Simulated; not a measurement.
# ZnSe: response to strain

Aim: deform ZnSe (equal xx and yy strain of +2 %) and compute stress, forces and field gradients with LAPW, PAW and all-electron datasets made for the crystal.

Program: an electronic-structure code. Level of theory: DFT PBE, scalar-relativistic. These are calculated values, not measurements.

**1. The starting structure**

Symmetry: F-43m, No. 216, cubic system. Conventional cell: a = 5.668 Å, b = 5.668 Å, c = 5.668 Å, α = 90.00°, β = 90.00°, γ = 90.00°. Zn (site symmetry -43m) has 4 Se at 2.45 Å as nearest neighbours. Se (site symmetry -43m) has 4 Zn at 2.45 Å as nearest neighbours.

Coordinates:

```
Zn Se
1.0
     0.00000    2.83380    2.83380
     2.83380    0.00000    2.83380
     2.83380    2.83380    0.00000
Zn Se
1 1
Direct
  0.00000 0.00000 0.00000
  0.75000 0.75000 0.75000
```

Atoms are numbered in the order of the input: Zn1, Se2.

**2. After the deformation**

Space group F-43m before, I-4m2 after.

**3. LAPW, all electrons**

The input, input.yaml:

```yaml
crystal:
  lattice:
    - [0.0, 2.890476, 2.8338]
    - [2.890476, 0.0, 2.8338]
    - [2.890476, 2.890476, 0.0]
  atoms:
    - { symbol: Zn, position: [0.0, 0.0, 0.0] }
    - { symbol: Se, position: [0.75, 0.75, 0.75] }
kpoints:
  mp_grid: { grid: [8, 8, 8] }
  band_path:
    path:
      - [0.0, 0.0, 0.0]
      - [0.0, 0.5, 0.5]
      - [0.25, 0.75, 0.5]
      - [0.0, 0.5, 0.0]
      - [0.0, 0.0, 0.0]
      - [0.5, 0.5, 0.0]
      - [0.38005, 0.61995, 0.0]
      - [-0.38005, 0.38005, 0.0]
      - [0.0, 0.0, 0.0]
    npoints: 5
scf:
  occupations: { method: fermi_dirac, width: 0.03 }
hamiltonian:
  xc: pbe
  pseudopotentials: { kind: all_electron, lapw: { basis_error: 0.001 } }
output:
  forces: true
  stress: true
  eigenvalues: true
```

On the command line:

```bash
> dft run input.yaml --threads 1 --pin off --max-ram 3072MiB --backend cpu --events-out ev --progress --plain --runs-dir out
```

Output:

```text
LAPW: plane waves up to 8.880 Å⁻¹, error target 1.0e-3 eV per atom; small_component_spin mean_spin; Zn in spheres of 1.265 Å, 20 of its electrons in bands, Dirac shells []; Se in spheres of 1.222 Å, 24 of its electrons in bands, Dirac shells []
Engine: dft
Pseudopotentials: kind: all_electron
Pseudopotential: Zn, LAPW, valence charge 20, Koelling and Harmon's equation, gaussian nucleus
Pseudopotential: Se, LAPW, valence charge 24, Koelling and Harmon's equation, gaussian nucleus
Functional definition: PBE
  parameter kappa = 0.804
  parameter beta = 0.06672455060314922
  exchange = pbe_x(kappa = kappa, mu = beta*pi^2/3)
  correlation = pbe_c(beta = beta)
Crystal: 2 atoms, lattice volume = 47.352 Å³
Basis set: ecut = 300.40036880167526 eV, 537 PW (Γ), exchange–correlation at level 2
Bands: 27, of which v1, the nominal top of the filled ones, is band 22 counted from 1 (21 counted from 0)
Symmetry: 8 space group operations
Space group: I-4m2 (ITA 119), of the structure as read, at distance tolerance 3.6e-5 Å
k-points: 59 of 512 (time reversal used)
Non-local potential: Zn, projectors of the file, none
Non-local potential: Se, projectors of the file, none
Initial density: superposition of atomic densities (chi_scale 0.1, normalization cell, long waves kept (reshape's long-wave potential 0.00 eV rms))
Initial wavefunctions: plane waves of lowest kinetic energy (no species holds an atomic orbital)
Functional: x = pbe(κ = 0.804, μ = 0.2195149727645171), c = pbe(β = 0.06672455060314922)
iter 1 solved again at ethr=1.66e-3 eV; its pass at ethr=1.00e-1 eV (dr2=7.32e-1 eV) is discarded
SCF iter   1: F=—  HF=-115000.403802 eV  |F-HF|=—  |Δ(HF+E_count)|=         —  Δρ=2.99e-2  dr2=7.33e-1  ethr=1.66e-3  ⟨swp⟩=2.0  Hψ=10054  notcnv=0
preconditioner: auto → none  [insulator: Δε(μ)=1.393 eV  Ē_g=11.979 eV  σ=0.030 eV  W_gap=1.00  n_scr=14 (ndim 8)  ℏωp=22.9 eV  f_vac=0.209  D(μ)=0.00/eV (n_scr^D=0)  ε∞_Penn≈4.7]
iter 2 solved again at ethr=6.96e-5 eV; its pass at ethr=1.66e-3 eV (dr2=3.06e-2 eV) is discarded
SCF iter   2: F=—  HF=-115000.183297 eV  |F-HF|=—  |Δ(HF+E_count)|=   2.21e-1  Δρ=9.16e-3  dr2=3.06e-2  ethr=6.96e-5  ⟨swp⟩=2.0  Hψ=8367  notcnv=0
SCF iter   3: F=—  HF=-115000.118003 eV  |F-HF|=—  |Δ(HF+E_count)|=   6.53e-2  Δρ=6.06e-3  dr2=1.48e-2  ethr=6.96e-5  ⟨swp⟩=3.0  Hψ=5186  notcnv=0
SCF iter   4: F=—  HF=-115000.111490 eV  |F-HF|=—  |Δ(HF+E_count)|=         —  Δρ=2.87e-3  dr2=3.45e-3  ethr=3.37e-5  ⟨swp⟩=2.0  Hψ=4755  notcnv=0
the basis was enlarged: its passes take 30.6 KiB over the memory plan, 1 of 1 planned eigensolver slots
SCF iter   5: F=—  HF=-115000.111764 eV  |F-HF|=—  |Δ(HF+E_count)|=   2.74e-4  Δρ=5.89e-4  dr2=1.12e-4  ethr=7.85e-6  ⟨swp⟩=2.0  Hψ=4612  notcnv=0
SCF iter   6: F=—  HF=-115000.111786 eV  |F-HF|=—  |Δ(HF+E_count)|=   2.23e-5  Δρ=8.69e-5  dr2=2.79e-6  ethr=2.54e-7  ⟨swp⟩=2.2  Hψ=4573  notcnv=0
SCF iter   7: F=-115000.111793 eV  HF=-115000.111792 eV  |F-HF|=8.74e-8  |Δ(HF+E_count)|=   6.30e-6  Δρ=1.24e-5  dr2=6.31e-8  ethr=6.33e-9  ⟨swp⟩=3.0  Hψ=4810  notcnv=0
SCF 1 converged in 7 iterations: F = -115000.111793 eV  dr2 = 6.31e-8
NSCF: frozen V_eff on 41 k-points
SCF converged after 7 iterations
Free energy (F): -115000.111793 eV
Harris-Foulkes:  -115000.111792 eV  (|F-HF|=8.74e-8)
Internal energy: -115000.111793 eV  (E = F + TS)
E sigma→0 (E₀):  -115000.111793 eV
Fermi energy:    8.054973 eV
--- Per-component energies (eV) ---
  E_band       = -2259.341143
  E_kinetic    = 117465.973868
  E_xc         = -4346.263483
  E_electrostatic = -228119.822177  (all electrons and nuclei)
  E_smearing   = -0.000000  (= −TS)
  E_closure    = 0.000000  (closes the sum)
  E_atoms      = -114994.086913  (free atoms, spherical and without spin; not in F)
  Σ components = -115000.111793   (vs F -115000.111793, Δ=0.00e0)
  Basis errors (estimates in eV, not in F): energy 4.3e-4 per atom: plane waves 4.0e-4 (2.3e-4 summed), levels above the bands 1.7e-143, relativity 4.9e-8, radial functions 3.7e-5, core shells 4.2e-10; eigenvalues (radial functions only) 1.5e-6; not estimated: angular momenta, meshes, grids; target (lapw.basis_error) 1.0e-3; muffin-tin radii Zn 1.265 Å, Se 1.222 Å
--- Forces (eV/Å), atoms counted from 1 ---
  atom   1  Zn     0.00000000     0.00000000    -0.00000000
  atom   2  Se    -0.00000000    -0.00000000    -0.00000000
  max |Σ_I F_I| component: 2.78e-17 eV/Å
--- Stress (GPa, compression-positive) ---
       -0.502353       0.000000       0.000000
        0.000000      -0.502353       0.000000
        0.000000       0.000000       0.160067
  P = ⅓ Tr σ = -0.2815 GPa (-2.815 kbar)
--- Band table (eV; the first three rows and the last of 59) ---
  k-point 0: bands = ["-199.6309", "-139.0985", "-139.0985", "-139.0950", "-117.6470", "-71.8193", "-71.8141", "-71.8141", "-39.3145", "-39.3116", "-39.3116", "-39.3109", "-39.3072", "-5.5500", "1.0554", "1.0554", "1.0634", "1.3913", "1.3939", "7.4401", "7.4401", "7.5076", "8.5952", "13.2806", "13.2900", "13.2900", "17.2409"]
  k-point 1: bands = ["-199.6309", "-139.0985", "-139.0985", "-139.0950", "-117.6470", "-71.8193", "-71.8141", "-71.8141", "-39.3145", "-39.3116", "-39.3116", "-39.3109", "-39.3072", "-5.4569", "1.0657", "1.0696", "1.0769", "1.3905", "1.3924", "6.1704", "7.2939", "7.3503", "9.5920", "13.1917", "13.5243", "13.5354", "17.9830"]
  k-point 2: bands = ["-199.6309", "-139.0985", "-139.0985", "-139.0950", "-117.6470", "-71.8193", "-71.8141", "-71.8141", "-39.3145", "-39.3116", "-39.3115", "-39.3108", "-39.3071", "-5.2163", "1.1006", "1.1070", "1.1267", "1.3927", "1.3932", "4.5190", "6.9796", "7.0592", "10.1069", "13.8400", "13.8582", "14.0043", "17.8234"]
  k-point 58: bands = ["-199.6309", "-139.0985", "-139.0985", "-139.0950", "-117.6470", "-71.8193", "-71.8141", "-71.8141", "-39.3147", "-39.3113", "-39.3113", "-39.3107", "-39.3072", "-4.5644", "1.1065", "1.2847", "1.2847", "1.4381", "1.5721", "2.9596", "5.3527", "5.3527", "10.4870", "10.8048", "18.0298", "18.4352", "18.4352"]
```

Run time: 31 s. Hardware: 1 thread of Arm Neoverse V2, shared host; peak memory 0.36 GiB.

This run gives: pressure -0.28 GPa; gap 1.09 eV, direct at Γ.

**4. PAW with frozen cores**

The input, input.yaml:

```yaml
crystal:
  lattice:
    - [0.0, 2.890476, 2.8338]
    - [2.890476, 0.0, 2.8338]
    - [2.890476, 2.890476, 0.0]
  atoms:
    - { symbol: Zn, position: [0.0, 0.0, 0.0] }
    - { symbol: Se, position: [0.75, 0.75, 0.75] }
kpoints:
  mp_grid: { grid: [8, 8, 8] }
scf:
  occupations: { method: fermi_dirac, width: 0.03 }
hamiltonian:
  xc: pbe
  pseudopotentials: { kind: paw }
output:
  forces: true
  stress: true
  eigenvalues: true
  efg: { contact_densities: true }
  write_density: true
  write_potential: true
  elf: true
  volumetric_format: npy
```

On the command line:

```bash
> dft run input.yaml --threads 1 --pin off --max-ram 3072MiB --backend cpu --events-out ev --progress --plain --runs-dir out
```

Output:

```text
[... 1 set-up line as earlier in the session ...]
Pseudopotentials: kind: paw
Pseudopotential: Zn, paw, valence charge 12, recommended cutoff 420 eV (normal)
Pseudopotential: Se, paw, valence charge 16, recommended cutoff 420 eV (normal)
[... 5 set-up lines as earlier in the session ...]
Crystal: 2 atoms, lattice volume = 47.352 Å³
Basis set: ecut = 420 eV, 925 PW (Γ), exchange–correlation on 60×60×60 points (8 copies of the dense FFT grid, shifted against one another)
Bands: 18, of which v1, the nominal top of the filled ones, is band 14 counted from 1 (13 counted from 0)
[... 2 set-up lines as earlier in the session ...]
k-points: 59 of 512 (time reversal used)
Non-local potential: Zn, projectors of the file, l = 0: 2, l = 1: 2, l = 2: 3, l = 3: 1
Non-local potential: Se, projectors of the file, l = 0: 2, l = 1: 2, l = 2: 3, l = 3: 1
PAW form: soft (Blöchl's): semilocal exchange-correlation on the pseudo side does not see the compensation charge
PAW one-centre angular grid: Zn, 590 points (default); XC on 64 Gauss nodes
PAW one-centre angular grid: Se, 590 points (default); XC on 64 Gauss nodes
Initial density: superposition of atomic densities (neutral atoms: chi_scale 0, normalization atom), corrected by the library's trained network
Initial wavefunctions: pseudopotential atomic-orbital guess
[... 1 set-up line as earlier in the session ...]
SCF iter   1: F=—  HF=-8789.535067 eV  |F-HF|=—  |Δ(HF+E_count)|=         —  Δρ=7.98e-4  dr2=5.12e-4  ethr=1.77e-3  ⟨swp⟩=6.0  Hψ=5386  notcnv=0
preconditioner: auto → none  [insulator: Δε(μ)=1.078 eV  Ē_g=11.726 eV  σ=0.030 eV  W_gap=1.00  n_scr=14 (ndim 8)  ℏωp=22.9 eV  f_vac=0.132  D(μ)=0.00/eV (n_scr^D=0)  ε∞_Penn≈4.8]
SCF iter   2: F=—  HF=-8789.534794 eV  |F-HF|=—  |Δ(HF+E_count)|=   2.72e-4  Δρ=4.35e-4  dr2=4.64e-5  ethr=1.83e-6  ⟨swp⟩=2.1  Hψ=2021  notcnv=0
SCF iter   3: F=—  HF=-8789.534814 eV  |F-HF|=—  |Δ(HF+E_count)|=   1.98e-5  Δρ=1.89e-4  dr2=1.17e-5  ethr=1.66e-7  ⟨swp⟩=2.0  Hψ=1534  notcnv=0
SCF iter   4: F=—  HF=-8789.534818 eV  |F-HF|=—  |Δ(HF+E_count)|=   3.37e-6  Δρ=7.85e-5  dr2=1.32e-6  ethr=4.18e-8  ⟨swp⟩=2.0  Hψ=1534  notcnv=0
iter 5 did not close the SCF: its close was put off for the readings that it lacked (scf_convergence_deferred on its scf_iter line)
SCF iter   5: F=-8789.534823 eV  HF=-8789.534823 eV  |F-HF|=9.02e-8  |Δ(HF+E_count)|=   5.33e-6  Δρ=8.74e-6  dr2=2.72e-8  ethr=4.71e-9  ⟨swp⟩=2.0  Hψ=1593  notcnv=0
SCF iter   6: F=-8789.534823 eV  HF=-8789.534823 eV  |F-HF|=3.63e-9  |Δ(HF+E_count)|=   1.06e-7  Δρ=2.68e-6  dr2=2.16e-9  ethr=9.73e-11  ⟨swp⟩=5.0  Hψ=6189  notcnv=0
SCF 1 converged in 6 iterations: F = -8789.534823 eV  dr2 = 2.16e-9
SCF converged after 6 iterations
Free energy (F): -8789.534823 eV
Harris-Foulkes:  -8789.534823 eV  (|F-HF|=3.63e-9)
Internal energy: -8789.534823 eV  (E = F + TS)
E sigma→0 (E₀):  -8789.534823 eV
Fermi energy:    6.838071 eV
--- Per-component energies (eV) ---
  E_band       = -393.308194
  E_kinetic    = 249.211830
  E_local      = -4449.886062  (includes V_loc(G=0)·N_el)
  E_nonlocal   = 18.747725
  E_hartree    = 2058.598225
  E_xc         = -240.951481
  E_vxc        = -149.550689  (∫ρ·V_xc dr)
  E_paw        = -3739.841478  (= ΣΔE_a)
  E_vpaw       = -179.024516  (= ΣTr[D̂ρ^β])
  E_aug_tail   = -0.000927  (compensation charges beyond the density's cutoff)
  E_ewald      = -2685.412654
  E_smearing   = -0.000000  (= −TS)
  E_closure    = 0.000000  (closes the sum)
  Σ components = -8789.534823   (vs F -8789.534823, Δ=0.00e0)
--- Forces (eV/Å), atoms counted from 1 ---
  atom   1  Zn    -0.00000000     0.00000000     0.00000000
  atom   2  Se     0.00000000    -0.00000000     0.00000000
  max |Σ_I F_I| component: 6.94e-17 eV/Å
--- Stress (GPa, compression-positive) ---
       -0.522400       0.000000      -0.000000
       -0.000000      -0.522400       0.000000
        0.000000       0.000000       0.140764
  P = ⅓ Tr σ = -0.3013 GPa (-3.013 kbar)
--- PAW observables at the nuclei: V_zz in 10²¹ V/m², potentials from the cell's mean, atoms counted from 1 ---
  atom   1  Zn V_zz =    +0.332860   η = 0.0000   by run symmetry: allowed
            electrostatic potential = -3941.437089 V   contact ρ = 166606.065670 e/Å³
  atom   2  Se V_zz =    -0.820702   η = 0.0000   by run symmetry: allowed
            electrostatic potential = -4709.045880 V   contact ρ = 262874.628518 e/Å³
--- Band table (eV; the first three rows and the last of 59) ---
  k-point 0: bands = ["-40.5261", "-40.5230", "-40.5230", "-40.5222", "-40.5183", "-6.7679", "-0.1600", "-0.1600", "-0.1518", "0.1770", "0.1793", "6.2242", "6.2242", "6.2918", "7.3773", "12.0634", "12.0729", "12.0729"]
  k-point 1: bands = ["-40.5261", "-40.5230", "-40.5230", "-40.5222", "-40.5183", "-6.6748", "-0.1497", "-0.1459", "-0.1384", "0.1762", "0.1777", "4.9540", "6.0778", "6.1343", "8.3742", "11.9745", "12.3072", "12.3182"]
  k-point 2: bands = ["-40.5260", "-40.5229", "-40.5229", "-40.5222", "-40.5183", "-6.4340", "-0.1149", "-0.1083", "-0.0888", "0.1780", "0.1789", "3.3021", "5.7632", "5.8428", "8.8890", "12.6227", "12.6412", "12.7870"]
  k-point 58: bands = ["-40.5262", "-40.5227", "-40.5227", "-40.5221", "-40.5184", "-5.7817", "-0.1088", "0.0694", "0.0694", "0.2238", "0.3571", "1.7424", "4.1348", "4.1348", "9.2710", "9.5886", "16.8114", "17.2174"]
```

It took 6.9 s on 1 thread of Arm Neoverse V2, shared host; peak memory 0.41 GiB.

Read from it: pressure -0.30 GPa; gap on the k mesh 1.09 eV; Vzz Zn1 0.33 (η = 0.00), Se2 -0.82 (η = 0.00) (10²¹ V/m²).

The fields are shown in the conventional cell of this run's space group, carried over from its grid by interpolation.

Density in a lattice plane of the grid's cell (edges 4.09 and 5.67 Å, at 0.000 of the third edge), which holds Zn and Se.

Values in e/Å³, 12 rows by 8 columns:
```
 6.54  1.30  0.19  0.06  0.04  0.06  0.19  1.30
 0.36  0.22  0.08  0.03  0.02  0.03  0.08  0.22
 0.10  0.07  0.04  0.02  0.01  0.02  0.04  0.07
 0.04  0.03  0.02  0.02  0.02  0.02  0.02  0.03
 0.02  0.02  0.02  0.04  0.05  0.04  0.02  0.02
 0.01  0.02  0.05  0.12  0.16  0.12  0.05  0.02
 0.02  0.04  0.15  0.42  0.66  0.42  0.15  0.04
 0.04  0.09  0.35  1.77  7.27  1.77  0.35  0.09
 0.10  0.16  0.54  6.04 41.23  6.04  0.54  0.16
 0.36  0.30  0.52  1.87  7.09  1.87  0.52  0.30
 6.54  1.31  0.39  0.51  0.66  0.51  0.39  1.31
46.00  4.73  0.33  0.16  0.16  0.16  0.33  4.73
```
Columns run along the first of these edges and rows up along the second, over one cell in 8 and 12 even steps from the bottom left corner. Atoms in the plane (fractional): Zn at (0.00, 0.00), Se at (0.50, 0.25).

ELF in the same plane.

Ten even steps from '0' (0.00) to '9' (0.82):
```
000122223332222100
011221111011112211
222211100000111222
111111000000011111
111100000000000111
100000000000000000
000000000000000000
000000000000000000
000000123332100000
000012456665421000
000135788888753100
001367899999876310
002578988788987520
113689874247898631
124689862126898642
123689974347998632
222369998789996322
001237999999973210
000124788888742100
000122456665422100
```
Columns run along the first of these edges and rows up along the second, over one cell in 18 and 20 even steps from the bottom left corner. Atoms in the plane (fractional): Zn at (0.00, 0.00), Se at (0.50, 0.25).

Both are smooth fields of the valence electrons: close to the nuclei they are not physical.

Maxima of ELF outside the ion cores: 0.83 in the shell around Se, 0.9 Å from Se.

[end of part 1 of 2]
